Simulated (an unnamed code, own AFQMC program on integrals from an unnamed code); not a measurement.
# WC (triplet): quantum Monte Carlo beside coupled cluster, def2-TZVP

How near does AFQMC come to the top of the ladder for WC (triplet)?

The runs use the unnamed code, Gaussian basis, and an in-house AFQMC program on its integrals; all values are calculated; def2-TZVP, frozen cores.

To be run: PBE (unrestricted); CCSD(T) on UHF; r2SCAN (unrestricted); PBE0 (unrestricted); B3LYP (unrestricted); wB97M-V (unrestricted); CCSDT(Q) on UHF; B2PLYP (unrestricted); Phaseless AFQMC, CISD trial on UHF; Phaseless AFQMC, single-determinant trial on UHF; Free-projection AFQMC, CISD trial on UHF.

## (1) The geometry

The geometry is a PBE0/def2-TZVP stationary point (not a proven minimum). No spin-orbit coupling is included. Elements past krypton take def2 core potentials.

2 atoms, charge 0, spin multiplicity 3.

Atoms are counted from 1 here; the program's logs count them from 0.

Bond lengths: W1–C2 1.699 Å.

## (2) PBE (unrestricted)

in.yaml reads:

```yaml
crystal:
  periodic: [false, false, false]
  atoms:
    - {symbol: W, position_ang: [0.000000, 0.000000, 0.000000]}
    - {symbol: C, position_ang: [0.000000, 0.000000, 1.698800]}
basis:
  gaussian: {orbitals: def2-TZVP}
magnetization: {spin_polarized: true, initial_magnetization: 2}
hamiltonian: {xc: {name: PBE}}
output: {orbitals: {seedname: orbitals}}
```

On the command line:

```bash
> dft run in.yaml --threads 1 --pin off --events-out ev --progress --plain --max-ram 5632MiB --backend cpu
```

The log of the run:

```text
Functional definition: PBE
  name "PBE"
  cite "Perdew, Burke & Ernzerhof, Phys. Rev. Lett. 77, 3865 (1996) doi:10.1103/PhysRevLett.77.3865"
  parent pbe
  parameter kappa = 0.804
  parameter beta = 0.06672455060314922
  exchange = pbe_x(kappa = kappa, mu = beta*pi^2/3)
  correlation = pbe_c(beta = beta)
504 factors; their error is unknown
mean field evaluation 1: about -2834.6092 eV, gradient 7.1e1 eV
mean field evaluation 2: about -2673.0022 eV, gradient 1.4e2 eV
mean field evaluation 4: about -2851.5355 eV, gradient 2.9e1 eV
mean field evaluation 8: about -2856.3903 eV, gradient 1.9e0 eV
mean field evaluation 16: about -2856.4047 eV, gradient 1.8e-4 eV
mean field evaluation 32: about -2856.0770 eV, gradient 6.9e-1 eV
mean field evaluation 64: about -2856.1299 eV, gradient 2.6e0 eV
mean field evaluation 96: about -2844.7718 eV, gradient 3.6e1 eV
mean field evaluation 128: about -2855.9449 eV, gradient 1.8e0 eV
mean field evaluation 160: about -2854.5446 eV, gradient 8.9e-2 eV
mean field -2856.40474851 eV, -104.9709383672 hartree, gradient 7.0e-6 eV, S^2 2.029541; 7 other end points of the search recorded, 0 dependent functions left out
reference -2856.40478228 eV, -104.9709396082 hartree; 11, 9 occupied and 60, 62 virtual orbitals, 504 factors
Total energy: -2856.40478228 eV, -104.9709396082 hartree
```

It took 10 s on 1 thread of AMD EPYC 7R13 (Zen 3), shared host; peak memory 0.73 GiB.

From the report: ⟨S²⟩ of the determinant 2.030 (pure triplet: 2.00).

## (3) CCSD(T) on UHF

in.yaml: that of step 2 with these lines changed.

```diff
@@ -8,3 +8,2 @@
 magnetization: {spin_polarized: true, initial_magnetization: 2}
-hamiltonian: {xc: {name: PBE}}
-output: {orbitals: {seedname: orbitals}}
+correlation: {method: ccsd_t, electrons: outside_noble_gas, hamiltonian_folder: ham}
```

On the command line:

```bash
> dft run in.yaml --threads 1 --pin off --events-out ev --progress --plain --max-ram 16896MiB --backend cuda --devices 0, --max-vram 18GiB
```

The log of the run:

```text
Functional definition: HF
  name "HF"
  cite "Fock, Z. Phys. 61, 126 (1930) doi:10.1007/BF01340294"
  parent pbe
  exchange = exact_x
  correlation = 0
568 factors; integrals over basis functions are off by at most 8.8e-4 eV
mean field evaluation 1: about -2822.6650 eV, gradient 4.2e1 eV
mean field evaluation 2: about -2822.8594 eV, gradient 4.2e1 eV
mean field evaluation 4: about -2831.1052 eV, gradient 3.2e0 eV
mean field evaluation 8: about -2831.3269 eV, gradient 1.2e0 eV
mean field evaluation 16: about -2831.9078 eV, gradient 7.4e-3 eV
mean field evaluation 32: about -2686.3771 eV, gradient 6.7e2 eV
mean field evaluation 64: about -2831.6342 eV, gradient 1.4e0 eV
mean field evaluation 96: about -2830.1686 eV, gradient 6.3e-3 eV
mean field evaluation 128: about -2830.1686 eV, gradient 9.0e-5 eV
mean field evaluation 160: about -2831.2668 eV, gradient 4.2e-1 eV
mean field evaluation 192: about -2828.8611 eV, gradient 1.4e-3 eV
mean field evaluation 224: about -2831.1813 eV, gradient 1.2e0 eV
mean field evaluation 256: about -2828.7262 eV, gradient 1.2e1 eV
mean field evaluation 288: about -2831.9078 eV, gradient 5.9e-5 eV
mean field evaluation 320: about -2823.7515 eV, gradient 2.1e1 eV
mean field evaluation 352: about -2831.2716 eV, gradient 2.4e-1 eV
mean field evaluation 384: about -2831.8851 eV, gradient 3.3e0 eV
mean field evaluation 416: about -2831.2683 eV, gradient 4.1e-1 eV
mean field evaluation 448: about -2824.9481 eV, gradient 2.2e1 eV
mean field evaluation 480: about -2831.2705 eV, gradient 4.5e-3 eV
mean field evaluation 512: about -2829.7877 eV, gradient 3.1e0 eV
mean field evaluation 544: about -2831.3522 eV, gradient 9.4e0 eV
mean field evaluation 576: about -2821.8331 eV, gradient 1.6e1 eV
mean field evaluation 608: about -2830.4443 eV, gradient 8.0e-4 eV
mean field evaluation 640: about -2830.0430 eV, gradient 2.6e-1 eV
mean field evaluation 672: about -2830.6006 eV, gradient 1.9e-1 eV
mean field evaluation 704: about -2830.6115 eV, gradient 5.5e-3 eV
mean field evaluation 736: about -2830.6119 eV, gradient 1.4e-2 eV
mean field evaluation 768: about -2830.4111 eV, gradient 1.7e-2 eV
mean field evaluation 800: about -2830.7980 eV, gradient 5.0e-2 eV
mean field evaluation 832: about -2827.6573 eV, gradient 1.5e1 eV
mean field evaluation 864: about -2829.9062 eV, gradient 5.8e-4 eV
mean field evaluation 896: about -2831.3228 eV, gradient 3.6e-1 eV
mean field evaluation 928: about -2831.3134 eV, gradient 4.3e-1 eV
mean field evaluation 960: about -2831.0213 eV, gradient 1.6e0 eV
mean field evaluation 992: about -2831.2009 eV, gradient 1.6e0 eV
mean field evaluation 1024: about -2831.2708 eV, gradient 8.0e-1 eV
mean field evaluation 1056: about -2827.5706 eV, gradient 1.4e1 eV
mean field evaluation 1088: about -2827.5096 eV, gradient 1.5e1 eV
mean field evaluation 1120: about -2828.6510 eV, gradient 1.1e1 eV
mean field evaluation 1152: about -2829.1663 eV, gradient 1.1e1 eV
mean field evaluation 1184: about -2830.7982 eV, gradient 5.1e-4 eV
mean field -2832.43503392 eV, -104.0900676030 hartree, gradient 2.9e-6 eV, S^2 3.826179; 27 other end points of the search recorded, 0 dependent functions left out
determinant -2832.43503392 eV, -104.0900676030 hartree, with singles and doubles -2839.36474387 eV, -104.3447297469 hartree
determinant -2831.90776685 eV, -104.0706908958 hartree, with singles and doubles -2839.75941481 eV, -104.3592336364 hartree
determinant -2831.27053363 eV, -104.0472730068 hartree, with singles and doubles -2838.33592804 eV, -104.3069214622 hartree
determinant -2830.79815573 eV, -104.0299134391 hartree, with singles and doubles -2838.44091079 eV, -104.3107795072 hartree
determinant -2830.59135673 eV, -104.0223137160 hartree, with singles and doubles -2838.54364845 eV, -104.3145550466 hartree
determinant -2830.44434403 eV, -104.0169110992 hartree, with singles and doubles -2837.65424073 eV, -104.2818699155 hartree
determinant -2830.41112778 eV, -104.0156904244 hartree, with singles and doubles -2837.25080147 eV, -104.2670437964 hartree
determinant -2830.16861686 eV, -104.0067783124 hartree, with singles and doubles -2838.30226470 eV, -104.3056843575 hartree
determinant -2830.05954373 eV, -104.0027699488 hartree, with singles and doubles -2837.98183394 eV, -104.2939087441 hartree
determinant -2829.90616400 eV, -103.9971333476 hartree, with singles and doubles -2837.91449580 eV, -104.2914341133 hartree
determinant -2829.32958020 eV, -103.9759442840 hartree, with singles and doubles -2837.27129593 eV, -104.2677969540 hartree
determinant -2832.43503392 eV, -104.0900676030 hartree, with singles and doubles -2839.45212901 eV, -104.3479410914 hartree
determinant -2831.90776685 eV, -104.0706908958 hartree, with singles and doubles -2839.81046588 eV, -104.3611097282 hartree
5 core orbitals not correlated: weight in the atoms' cores, before any rotation towards them, 0.988 or more for the frozen orbitals, at most 0.009 for the correlated occupied ones
reference -2831.90776685 eV, -104.0706908958 hartree; 6, 4 occupied and 60, 62 virtual orbitals, 568 factors
second order -6.91677362 eV of doubles, -0.00000000 eV of singles
cycle   1  -7.90269810 eV  change    9.2e-7 eV  update   8.2e-6
perturbative correction -0.53884839 eV, -0.0198023131 hartree
Total energy: -2840.34931334 eV, -104.3809120075 hartree
```

Run time: 25 s. Hardware: 1 × NVIDIA H100 80GB HBM3 with 1 thread of AMD EPYC 7R13 (Zen 3), shared host; peak host memory 0.85 GiB.

From the report: ⟨S²⟩ of the determinant 3.024 (pure triplet: 2.00); correlation -8.4415 eV; T1 0.114; largest double amplitude 0.07. The determinant is far from a pure spin state, so its energy mixes those of several spin states (harmless only where they are near-degenerate, as at dissociation).

This run also writes the integrals to the folder ham.

## (4) r2SCAN (unrestricted)

in.yaml: that of step 3 with these lines changed.

```diff
@@ -8,2 +8,2 @@
 magnetization: {spin_polarized: true, initial_magnetization: 2}
-correlation: {method: ccsd_t, electrons: outside_noble_gas, hamiltonian_folder: ham}
+hamiltonian: {xc: {name: r2SCAN}}
```

On the command line:

```bash
> dft run in.yaml --threads 1 --pin off --events-out ev --progress --plain --max-ram 5632MiB --backend cpu
```

The log of the run:

```text
Functional definition: r2SCAN
  name "r2SCAN"
  cite "Furness, Kaplan, Ning, Perdew & Sun, J. Phys. Chem. Lett. 11, 8208 (2020) doi:10.1021/acs.jpclett.0c02405"
  cite "Furness, Kaplan, Ning, Perdew & Sun, J. Phys. Chem. Lett. 11, 9248 (2020) doi:10.1021/acs.jpclett.0c03077"
  parent r2scan
  parameter k0 = 0.174
  parameter k1 = 0.065
  parameter a1 = 4.9479
  exchange = r2scan_x(k0 = k0, k1 = k1, a1 = a1)
  correlation = r2scan_c
504 factors; their error is unknown
mean field evaluation 1: about -2838.7280 eV, gradient 6.4e1 eV
mean field evaluation 2: about -2690.5230 eV, gradient 1.4e2 eV
mean field evaluation 4: about -2855.7667 eV, gradient 1.5e1 eV
mean field evaluation 8: about -2856.8688 eV, gradient 3.6e-1 eV
mean field evaluation 16: about -2856.8697 eV, gradient 1.4e-3 eV
mean field evaluation 32: about -2854.1447 eV, gradient 1.6e1 eV
mean field evaluation 64: about -2856.7349 eV, gradient 2.5e-3 eV
mean field evaluation 96: about -2855.6196 eV, gradient 2.3e-1 eV
mean field -2856.86973451 eV, -104.9880262872 hartree, gradient 9.8e-6 eV, S^2 2.067525; 9 other end points of the search recorded, 0 dependent functions left out
reference -2856.86974846 eV, -104.9880268001 hartree; 11, 9 occupied and 60, 62 virtual orbitals, 504 factors
Total energy: -2856.86974846 eV, -104.9880268001 hartree
```

Run time: 19 s. Hardware: 1 thread of AMD EPYC 7R13 (Zen 3), shared host; peak memory 0.73 GiB.

From the report: ⟨S²⟩ of the determinant 2.068 (pure triplet: 2.00).

## (5) PBE0 (unrestricted)

in.yaml: that of step 4 with these lines changed.

```diff
@@ -8,2 +8,3 @@
 magnetization: {spin_polarized: true, initial_magnetization: 2}
-hamiltonian: {xc: {name: r2SCAN}}
+hamiltonian: {xc: {name: PBE0}}
+output: {orbitals: {seedname: orbitals}}
```

The command is unchanged.

The log of the run:

```text
Functional definition: PBE0
  name "PBE0"
  cite "Adamo & Barone, J. Chem. Phys. 110, 6158 (1999) doi:10.1063/1.478522"
  cite "Perdew, Burke & Ernzerhof, Phys. Rev. Lett. 77, 3865 (1996) doi:10.1103/PhysRevLett.77.3865"
  parent pbe
  parameter a = 0.25
  parameter kappa = 0.804
  parameter beta = 0.06672455060314922
  exchange = (1 - a)*pbe_x(kappa = kappa, mu = beta*pi^2/3) + a*exact_x
  correlation = pbe_c(beta = beta)
580 factors; their error is unknown
mean field evaluation 1: about -2838.9064 eV, gradient 6.0e1 eV
mean field evaluation 2: about -2716.4850 eV, gradient 1.3e2 eV
mean field evaluation 4: about -2854.2602 eV, gradient 1.1e1 eV
mean field evaluation 8: about -2854.8136 eV, gradient 2.2e-1 eV
mean field evaluation 16: about -2854.8292 eV, gradient 1.6e-3 eV
mean field evaluation 32: about -2853.9068 eV, gradient 9.3e0 eV
mean field -2854.82921112 eV, -104.9130384360 hartree, gradient 1.5e-5 eV, S^2 2.053319; 3 other end points of the search recorded, 0 dependent functions left out
reference -2854.82923683 eV, -104.9130393806 hartree; 11, 9 occupied and 60, 62 virtual orbitals, 580 factors
Total energy: -2854.82923683 eV, -104.9130393806 hartree
```

Run time: 2.4 s. Hardware: 1 thread of AMD EPYC 7R13 (Zen 3), shared host; peak memory 0.73 GiB.

From the report: ⟨S²⟩ of the determinant 2.053 (pure triplet: 2.00).

## (6) B3LYP (unrestricted)

in.yaml: that of step 5 with these lines changed.

```diff
@@ -8,3 +8,2 @@
 magnetization: {spin_polarized: true, initial_magnetization: 2}
-hamiltonian: {xc: {name: PBE0}}
-output: {orbitals: {seedname: orbitals}}
+hamiltonian: {xc: {name: B3LYP}}
```

The command is unchanged.

The log of the run:

```text
Functional definition: B3LYP
  name "B3LYP"
  cite "Stephens, Devlin, Chabalowski & Frisch, J. Phys. Chem. 98, 11623 (1994) doi:10.1021/j100096a001"
  cite "Becke, Phys. Rev. A 38, 3098 (1988) doi:10.1103/PhysRevA.38.3098"
  cite "Lee, Yang & Parr, Phys. Rev. B 37, 785 (1988) doi:10.1103/PhysRevB.37.785"
  cite "Vosko, Wilk & Nusair, Can. J. Phys. 58, 1200 (1980) doi:10.1139/p80-159"
  parameter a0 = 0.2
  parameter ax = 0.72
  parameter ac = 0.81
  exchange = (1 - a0 - ax)*slater_x + ax*b88_x + a0*exact_x
  correlation = (1 - ac)*vwn_rpa_c + ac*lyp_c
573 factors; their error is unknown
mean field evaluation 1: about -2838.8288 eV, gradient 6.5e1 eV
mean field evaluation 2: about -2702.7529 eV, gradient 1.4e2 eV
mean field evaluation 4: about -2856.2266 eV, gradient 1.4e1 eV
mean field evaluation 8: about -2857.1684 eV, gradient 7.7e-2 eV
mean field evaluation 16: about -2857.1792 eV, gradient 8.6e-4 eV
mean field evaluation 32: about -2856.9788 eV, gradient 1.3e0 eV
mean field -2857.17923478 eV, -104.9994002127 hartree, gradient 2.8e-5 eV, S^2 2.026322; 3 other end points of the search recorded, 0 dependent functions left out
reference -2857.17941010 eV, -104.9994066554 hartree; 11, 9 occupied and 60, 62 virtual orbitals, 573 factors
Total energy: -2857.17941010 eV, -104.9994066554 hartree
```

Run time: 2.3 s. Hardware: 1 thread of AMD EPYC 7R13 (Zen 3), shared host; peak memory 0.73 GiB.

From the report: ⟨S²⟩ of the determinant 2.026 (pure triplet: 2.00).

## (7) wB97M-V (unrestricted)

in.yaml: that of step 6 with these lines changed.

```diff
@@ -8,2 +8,3 @@
 magnetization: {spin_polarized: true, initial_magnetization: 2}
-hamiltonian: {xc: {name: B3LYP}}
+hamiltonian: {xc: {name: wB97M-V}}
+output: {orbitals: {seedname: orbitals}}
```

The command is unchanged.

The log of the run:

```text
Functional definition: wB97M-V
  name "wB97M-V"
  cite "Mardirossian & Head-Gordon, J. Chem. Phys. 144, 214110 (2016) doi:10.1063/1.4952647"
  cite "Becke, J. Chem. Phys. 107, 8554 (1997) doi:10.1063/1.475007"
  cite "Vydrov & Van Voorhis, J. Chem. Phys. 133, 244103 (2010) doi:10.1063/1.3521275"
  # Of w^i u^j: cxij and so on, Table III.
  parameter omega = 0.3/bohr
  parameter cx = 0.15
  parameter cx01 = 1.007
  parameter cx10 = 0.259
  parameter css00 = 0.443
  parameter css04 = -1.437
  parameter css10 = -4.535
  parameter css20 = -3.390
  parameter css43 = 4.278
  parameter cos00 = 1.000
  parameter cos10 = 1.358
  parameter cos20 = 2.924
  parameter cos21 = -8.812
  parameter cos60 = -1.390
  parameter cos61 = 9.142
  parameter b = 6.0
  parameter c = 0.01
  gx(w, u) = 1 - cx + cx01*u + cx10*w
  gss(w, u) = css00 + css04*u^4 + css10*w + css20*w^2 + css43*w^4*u^3
  gos(w, u) = cos00 + cos10*w + (cos20 + cos21*u)*w^2 + (cos60 + cos61*u)*w^6
  exchange = spin_sum(e_x_unif_sr(omega)*gx(b97_w, b97_u_x)) + cx*exact_x_sr(omega) + exact_x_lr(omega)
  correlation = spin_sum(e_c_pw_mod_same_spin*gss(b97_w, b97_u_same))
      + integral(e_c_pw_mod_opposite_spin*gos(b97_w_opposite, b97_u_opposite)) + vv10(b, c)
548 factors; their error is unknown
114 factors; integrals over basis functions are off by at most 2.2e-5 eV
mean field evaluation 1: about -2841.8327 eV, gradient 5.1e1 eV
mean field evaluation 2: about -2777.4183 eV, gradient 1.1e2 eV
mean field evaluation 4: about -2853.2348 eV, gradient 4.4e0 eV
mean field evaluation 8: about -2853.3528 eV, gradient 1.7e-1 eV
mean field evaluation 16: about -2853.3640 eV, gradient 7.0e-3 eV
mean field evaluation 32: about -2853.3640 eV, gradient 2.2e-5 eV
mean field -2853.36401253 eV, -104.8591933808 hartree, gradient 1.5e-5 eV, S^2 2.024793; 5 other end points of the search recorded, 0 dependent functions left out
reference -2853.36404699 eV, -104.8591946472 hartree; 11, 9 occupied and 60, 62 virtual orbitals, 548 factors
Total energy: -2853.36404699 eV, -104.8591946472 hartree
```

It took 19 s on 1 thread of AMD EPYC 7R13 (Zen 3), shared host; peak memory 0.73 GiB.

From the report: ⟨S²⟩ of the determinant 2.025 (pure triplet: 2.00).

[end of part 1 of 2]
